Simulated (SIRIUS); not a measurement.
# TiPd (Pm-3m) in SIRIUS: reference runs, part 2 of 2


## Step 3: Single point, PBEsol

Input file sirius.json:

```json
{
  "control": {
    "processing_unit": "cpu",
    "verbosity": 2,
    "num_bands_to_print": 23,
    "print_forces": true,
    "print_stress": true
  },
  "parameters": {
    "electronic_structure_method": "pseudopotential",
    "xc_functionals": ["XC_GGA_X_PBE_SOL", "XC_GGA_C_PBE_SOL"],
    "gk_cutoff": 9.2,
    "pw_cutoff": 18.4,
    "ngridk": [8, 8, 8],
    "shiftk": [0, 0, 0],
    "smearing": "fermi_dirac",
    "smearing_width": 0.0018374661,
    "num_bands": 23,
    "num_mag_dims": 0,
    "num_dft_iter": 100,
    "energy_tol": 1e-08,
    "density_tol": 1e-06
  },
  "iterative_solver": {
    "type": "davidson",
    "min_tolerance": 1e-10
  },
  "mixer": {
    "type": "anderson",
    "beta": 0.7,
    "max_history": 8
  },
  "settings": {
    "tol_ne": 1e-10,
    "pseudo_grid_cutoff": 6.5
  },
  "unit_cell": {
    "lattice_vectors": [
      [6.00932907631, 0.0, 0.0],
      [0.0, 6.00932907631, 0.0],
      [0.0, 0.0, 6.00932907631]
    ],
    "atom_coordinate_units": "lattice",
    "atom_types": ["Pd", "Ti"],
    "atom_files": {
      "Ti": "Ti.json",
      "Pd": "Pd.json"
    },
    "atoms": {
      "Pd": [
        [0.0, 0.0, 0.0]
      ],
      "Ti": [
        [0.5, 0.5, 0.5]
      ]
    }
  }
}
```

Potentials or basis: PseudoDojo 0.4.1 PBEsol standard (scalar relativistic).

The run is started by

```console
> upf_to_json Ti.upf
> upf_to_json Pd.upf
> OMP_NUM_THREADS=1 sirius.scf --input=sirius.json --output=out.json --task=0
```

The program printed:

```text
[info] SIRIUS version : 7.12.0
[info] number of MPI ranks           : 1
[info] MPI grid                      : 1 1
[info] maximum number of OMP threads : 1
[fft] FFT context for density and potential
[fft] =====================================
[fft]   comm size                             : 1
[fft]   plane wave cutoff                     : 18.4
[fft]   grid size                             : 40 40 40   total : 64000
[fft]   grid limits                           : -19 20   -19 20   -19 20
[fft]   number of G-vectors within the cutoff : 11444
[fft]   local number of G-vectors             : 11444
[fft]   number of G-shells                    : 638
[fft] FFT context for coarse grid
[fft] =====================================
[fft]   comm size                             : 1
[fft]   plane wave cutoff                     : 18.4
[fft]   grid size                             : 40 40 40   total : 64000
[fft]   grid limits                           : -19 20   -19 20   -19 20
[fft]   number of G-vectors within the cutoff : 11444
[fft]   local number of G-vectors             : 11444
[... 448 lines left out ...]
[find] --------------------------------------------------------------------------------
[find] valence_eval_sum               :     -12.21993621
[find] <rho|V^{XC}>                   :     -27.09967825
[find] <rho|E^{XC}>                   :     -29.09011412
[find] <mag|B^{XC}>                   :       0.00000000
[find] <rho|V^{H}>                    :      81.35609549
[find] one-electron contribution      :     -66.47635345 (Ha),    -132.95270690 (Ry)
[find] hartree contribution           :      40.67804774
[find] xc contribution                :     -29.09011412
[find] ewald contribution             :    -139.30769460
[find] PAW contribution               :       0.00000000
[find] smearing (-TS)                 :      -0.00106396
[find] SCF correction                 :      -0.00000026
[find] Total energy                   :    -194.19611469 (Ha),    -388.39222938 (Ry)
[find] Free energy (E-TS)             :    -194.19717865 (Ha),    -388.39435731 (Ry)
[find] band gap (eV)                  :       0.00000000
[find] Efermi                         :       0.61657161
[ground_state] === stress tensor components [kbar] ===
[ground_state] === stress_kin ===
[ground_state] -62030.513329    0.000000    0.000000
[ground_state]     0.000000-62030.513329    0.000000
[ground_state]     0.000000    0.000000-62030.513329
[ground_state] === stress_har ===
[ground_state] -18383.089076    0.000000   -0.000000
[ground_state]     0.000000-18383.089076   -0.000000
[ground_state]    -0.000000   -0.000000-18383.089076
[ground_state] === stress_ewald ===
[ground_state] 62955.473552    0.000000    0.000000
[ground_state]     0.00000062955.473552    0.000000
[ground_state]     0.000000    0.00000062955.473552
[ground_state] === stress_vloc ===
[ground_state] 13506.467884   -0.000000    0.000000
[ground_state]    -0.00000013506.467884   -0.000000
[ground_state]     0.000000   -0.00000013506.467884
[ground_state] === stress_xc ===
[ground_state] -2549.635737    0.000000    0.000000
[ground_state]     0.000000-2549.635737    0.000000
[ground_state]     0.000000    0.000000-2549.635737
[ground_state] === stress_core ===
[ground_state] 13233.977522    0.000000    0.000000
[ground_state]     0.00000013233.977522    0.000000
[ground_state]     0.000000    0.00000013233.977522
[ground_state] === stress_nonloc ===
[ground_state] -6663.625817    0.000000    0.000000
[ground_state]     0.000000-6663.625817    0.000000
[ground_state]     0.000000    0.000000-6663.625817
[ground_state] === stress_us_nl ===
[ground_state] -6663.625817    0.000000    0.000000
[ground_state]     0.000000-6663.625817    0.000000
[ground_state]     0.000000    0.000000-6663.625817
[ground_state] === stress_total ===
[ground_state]    69.054997   -0.000000    0.000000
[ground_state]    -0.000000   69.054997    0.000000
[ground_state]     0.000000    0.000000   69.054997
[ground_state] ==== total Forces in Ha/bohr =====
[ground_state] atom:    0, force:       0.0000000      0.0000000      0.0000000
[... 14 lines left out ...]
[ground_state] atom:    0, force:       0.0000000      0.0000000      0.0000000
[ground_state] atom:    1, force:       0.0000000      0.0000000      0.0000000
[~DFT_ground_state] local op. applied: 37558
[~DFT_ground_state] evp. work count: 6443.54
[~DFT_ground_state] number of iterative solver steps: 1785
```

What came out:

| Item | Value |
| --- | --- |
| Free energy | -5284.3744 eV |
| Pressure | -6.9 GPa |
| Band gap on the k mesh | none (metal or under the smearing width) |

Caveat: this set's palladium file may shift the pressure by some GPa.

## Step 4: Single point, PBEsol, 15.11 Å³/atom (volume scaled by 0.94)

sirius.json: that of step 3 with these lines changed.

```diff
@@ -38,6 +38,7 @@
     "lattice_vectors": [
-      [6.00932907631, 0.0, 0.0],
-      [0.0, 6.00932907631, 0.0],
-      [0.0, 0.0, 6.00932907631]
+      [1.0, 0.0, 0.0],
+      [0.0, 1.0, 0.0],
+      [0.0, 0.0, 1.0]
     ],
+    "lattice_vectors_scale": 5.8866552858,
     "atom_coordinate_units": "lattice",
```

The run is started by

```console
> upf_to_json Ti.upf
> upf_to_json Pd.upf
> OMP_NUM_THREADS=1 sirius.scf --input=sirius.json --output=out.json --task=0
```

It converged, with:

```
Free energy            : -5284.4010 eV
Pressure               : 3.1 GPa
Band gap on the k mesh : none (metal or under the smearing width)
```

Caveat: this set's palladium file may shift the pressure by some GPa.

## Step 5: Single point, PBEsol, 15.44 Å³/atom (volume scaled by 0.96)

sirius.json: that of step 4 with these lines changed.

```diff
@@ -42,3 +42,3 @@
     ],
-    "lattice_vectors_scale": 5.8866552858,
+    "lattice_vectors_scale": 5.9281119706,
     "atom_coordinate_units": "lattice",
```

The run is started by

```console
> upf_to_json Ti.upf
> upf_to_json Pd.upf
> OMP_NUM_THREADS=1 sirius.scf --input=sirius.json --output=out.json --task=0
```

It converged, with:

| Property | Result |
| --- | --- |
| Free energy | -5284.4057 eV |
| Pressure | -0.7 GPa |
| Band gap on the k mesh | none (metal or under the smearing width) |

Caveat: this set's palladium file may shift the pressure by some GPa.

## Step 6: Single point, PBEsol, 15.76 Å³/atom (volume scaled by 0.98)

sirius.json: that of step 5 with these lines changed.

```diff
@@ -42,3 +42,3 @@
     ],
-    "lattice_vectors_scale": 5.9281119706,
+    "lattice_vectors_scale": 5.9689967934,
     "atom_coordinate_units": "lattice",
```

Potentials or basis: PseudoDojo 0.4.1 PBEsol standard (scalar relativistic).

The run is started by

```console
> upf_to_json Ti.upf
> upf_to_json Pd.upf
> OMP_NUM_THREADS=1 sirius.scf --input=sirius.json --output=out.json --task=0
```

The program printed:

```text
[info] SIRIUS version : 7.12.0
[info] number of MPI ranks           : 1
[info] MPI grid                      : 1 1
[info] maximum number of OMP threads : 1
[fft] FFT context for density and potential
[fft] =====================================
[fft]   comm size                             : 1
[fft]   plane wave cutoff                     : 18.4
[fft]   grid size                             : 40 40 40   total : 64000
[fft]   grid limits                           : -19 20   -19 20   -19 20
[fft]   number of G-vectors within the cutoff : 11168
[fft]   local number of G-vectors             : 11168
[fft]   number of G-shells                    : 624
[fft] FFT context for coarse grid
[fft] =====================================
[fft]   comm size                             : 1
[fft]   plane wave cutoff                     : 18.4
[fft]   grid size                             : 40 40 40   total : 64000
[fft]   grid limits                           : -19 20   -19 20   -19 20
[fft]   number of G-vectors within the cutoff : 11168
[fft]   local number of G-vectors             : 11168
[fft]   number of G-shells                    : 624
[unit cell] lattice vectors
[unit cell]   a1 :       5.9689967934      0.0000000000      0.0000000000
[unit cell]   a2 :       0.0000000000      5.9689967934      0.0000000000
[unit cell]   a3 :       0.0000000000      0.0000000000      5.9689967934
[unit cell] reciprocal lattice vectors
[unit cell]   b1 :       1.0526367369      0.0000000000      0.0000000000
[unit cell]   b2 :       0.0000000000      1.0526367369      0.0000000000
[unit cell]   b3 :       0.0000000000      0.0000000000      1.0526367369
[unit cell] unit cell volume :       212.66892547 [a.u.^3]
[unit cell] 1/sqrt(omega)    :         0.06857218
[unit cell] MT volume        :         0.00000000 ( 0.00%)
[unit cell] IT volume        :       212.66892547 (100.00%)
[... 395 lines left out ...]
[find] valence_eval_sum               :     -11.79279140
[find] <rho|V^{XC}>                   :     -27.12148193
[find] <rho|E^{XC}>                   :     -29.10645768
[find] <mag|B^{XC}>                   :       0.00000000
[find] <rho|V^{H}>                    :      80.34033717
[find] one-electron contribution      :     -65.01164664 (Ha),    -130.02329328 (Ry)
[find] hartree contribution           :      40.17016858
[find] xc contribution                :     -29.10645768
[find] ewald contribution             :    -140.24899136
[find] PAW contribution               :       0.00000000
[find] smearing (-TS)                 :      -0.00105624
[find] SCF correction                 :       0.00000022
[find] Total energy                   :    -194.19692687 (Ha),    -388.39385375 (Ry)
[find] Free energy (E-TS)             :    -194.19798311 (Ha),    -388.39596622 (Ry)
[find] band gap (eV)                  :       0.00000000
[find] Efermi                         :       0.63250686
[find] iteration : 20, RMS (target) : 8.8791e-07 (1.0000e-06) , energy difference (target) : -4.7578e-11 (1.0000e-08)
[find] bands are converged : true
[find] iterative solver converged : false
[find] converged after 21 SCF iterations!
[find] Charges and magnetic moments
[find] --------------------------------------------------------------------------------
[find] total charge          : 30.000000
[find] Energy
[find] --------------------------------------------------------------------------------
[find] valence_eval_sum               :     -11.79279140
[find] <rho|V^{XC}>                   :     -27.12148193
[find] <rho|E^{XC}>                   :     -29.10645768
[find] <mag|B^{XC}>                   :       0.00000000
[find] <rho|V^{H}>                    :      80.34033717
[find] one-electron contribution      :     -65.01164664 (Ha),    -130.02329328 (Ry)
[find] hartree contribution           :      40.17016858
[find] xc contribution                :     -29.10645768
[find] ewald contribution             :    -140.24899136
[find] PAW contribution               :       0.00000000
[find] smearing (-TS)                 :      -0.00105624
[find] SCF correction                 :       0.00000022
[find] Total energy                   :    -194.19692687 (Ha),    -388.39385375 (Ry)
[find] Free energy (E-TS)             :    -194.19798311 (Ha),    -388.39596622 (Ry)
[find] band gap (eV)                  :       0.00000000
[find] Efermi                         :       0.63250686
[ground_state] === stress tensor components [kbar] ===
[ground_state] === stress_kin ===
[ground_state] -63327.728890    0.000000    0.000000
[ground_state]     0.000000-63327.728890    0.000000
[ground_state]     0.000000    0.000000-63327.728890
[ground_state] === stress_har ===
[ground_state] -18524.051024   -0.000000    0.000000
[ground_state]    -0.000000-18524.051024   -0.000000
[ground_state]     0.000000   -0.000000-18524.051024
[ground_state] === stress_ewald ===
[ground_state] 64674.348244    0.000000    0.000000
[ground_state]     0.00000064674.348244    0.000000
[ground_state]     0.000000    0.00000064674.348244
[ground_state] === stress_vloc ===
[ground_state] 13117.379418    0.000000    0.000000
[ground_state]     0.00000013117.379418   -0.000000
[ground_state]     0.000000   -0.00000013117.379418
[ground_state] === stress_xc ===
[ground_state] -2595.179371    0.000000    0.000000
[ground_state]     0.000000-2595.179371    0.000000
[ground_state]     0.000000    0.000000-2595.179371
[ground_state] === stress_core ===
[ground_state] 13504.402421    0.000000    0.000000
[ground_state]     0.00000013504.402421    0.000000
[ground_state]     0.000000    0.00000013504.402421
[ground_state] === stress_nonloc ===
[ground_state] -6809.567236    0.000000   -0.000000
[ground_state]     0.000000-6809.567236    0.000000
[ground_state]    -0.000000    0.000000-6809.567236
[ground_state] === stress_us_nl ===
[ground_state] -6809.567236    0.000000   -0.000000
[ground_state]     0.000000-6809.567236    0.000000
[ground_state]    -0.000000    0.000000-6809.567236
[ground_state] === stress_total ===
[ground_state]    39.603561   -0.000000    0.000000
[ground_state]    -0.000000   39.603561    0.000000
[ground_state]     0.000000    0.000000   39.603561
[ground_state] ==== total Forces in Ha/bohr =====
[ground_state] atom:    0, force:       0.0000000      0.0000000      0.0000000
[... 14 lines left out ...]
[ground_state] atom:    0, force:       0.0000000      0.0000000      0.0000000
[ground_state] atom:    1, force:       0.0000000      0.0000000      0.0000000
[~DFT_ground_state] local op. applied: 35592
[~DFT_ground_state] evp. work count: 6284.58
[~DFT_ground_state] number of iterative solver steps: 1689
```

Results:

- Free energy: -5284.3963 eV
- Pressure: -4.0 GPa
- Band gap on the k mesh: none (metal or under the smearing width)

Caveat: this set's palladium file may shift the pressure by some GPa.

## Step 7: Single point, PBEsol, 16.40 Å³/atom (volume scaled by 1.02)

sirius.json: that of step 6 with these lines changed.

```diff
@@ -42,3 +42,3 @@
     ],
-    "lattice_vectors_scale": 5.9689967934,
+    "lattice_vectors_scale": 6.0491271174,
     "atom_coordinate_units": "lattice",
```

The run is started by

```console
> upf_to_json Ti.upf
> upf_to_json Pd.upf
> OMP_NUM_THREADS=1 sirius.scf --input=sirius.json --output=out.json --task=0
```

Results (log left out):

```
Free energy            : -5284.3414 eV
Pressure               : -9.5 GPa
Band gap on the k mesh : none (metal or under the smearing width)
```

Caveat: this set's palladium file may shift the pressure by some GPa.

## Step 8: Single point, PBEsol, 16.72 Å³/atom (volume scaled by 1.04)

sirius.json: that of step 7 with these lines changed.

```diff
@@ -42,3 +42,3 @@
     ],
-    "lattice_vectors_scale": 6.0491271174,
+    "lattice_vectors_scale": 6.0884082642,
     "atom_coordinate_units": "lattice",
```

The run is started by

```console
> upf_to_json Ti.upf
> upf_to_json Pd.upf
> OMP_NUM_THREADS=1 sirius.scf --input=sirius.json --output=out.json --task=0
```

Results (log left out):

```yaml
Free_energy: -5284.2984 eV
Pressure: -11.9 GPa
Band_gap_on_the_k_mesh: none (metal or under the smearing width)
```

Caveat: this set's palladium file may shift the pressure by some GPa.

## Step 9: Single point, PBEsol, 17.04 Å³/atom (volume scaled by 1.06)

sirius.json: that of step 8 with these lines changed.

```diff
@@ -42,3 +42,3 @@
     ],
-    "lattice_vectors_scale": 6.0884082642,
+    "lattice_vectors_scale": 6.1271889804,
     "atom_coordinate_units": "lattice",
```

Potentials or basis: PseudoDojo 0.4.1 PBEsol standard (scalar relativistic).

The run is started by

```console
> upf_to_json Ti.upf
> upf_to_json Pd.upf
> OMP_NUM_THREADS=1 sirius.scf --input=sirius.json --output=out.json --task=0
```

Results (log left out):

| Quantity | Value |
| --- | --- |
| Free energy | -5284.2466 eV |
| Pressure | -13.9 GPa |
| Band gap on the k mesh | none (metal or under the smearing width) |

Caveat: this set's palladium file may shift the pressure by some GPa.

## Step 10: Equation of state, PBEsol

No new run: the results of the series are fitted here.

What came out:

| Property | Result |
| --- | --- |
| Equilibrium volume | 15.38 Å³/atom |
| Bulk modulus | 171 GPa |
| Pressure derivative of the bulk modulus | 4.6 |

Energy against volume, from the lowest point:
```
volume (Å³/atom)  energy (meV/atom)
          15.114               2.36
          15.436               0.00
          15.757               4.68
          16.079              15.62
          16.400              32.15
          16.722              53.64
          17.043              79.53
```

Caveat: this set's palladium file may shift the pressure by some GPa.

## Step 11: Overview

| task | cell | energy tol | density tol | mixer | mixing beta | max scf | gap on the mesh (eV) | pressure (GPa) |
| --- | --- | --- | --- | --- | --- | --- | --- | --- |
| single point | atoms moved at random, drawn with an rms of 0.05 Å | 1e-08 Ha | 1e-06 | anderson | 0.7 | 100 | none | -6.7 |
| single point | as given | 1e-08 Ha | 1e-06 | anderson | 0.7 | 100 | none | -6.9 |
| equation of state | as given | - | - | - | - | - | - | - |

Alike in all rows: level PBEsol; potentials or basis PseudoDojo 0.4.1 PBEsol standard (scalar relativistic); no spin polarisation; k mesh 8 × 8 × 8; cutoff (eV) 1152; smearing fermi-dirac 0.05 eV.

Caveats: this set's palladium file may shift the pressure by some GPa.

Absolute energies hang on the potentials; compare differences alone.
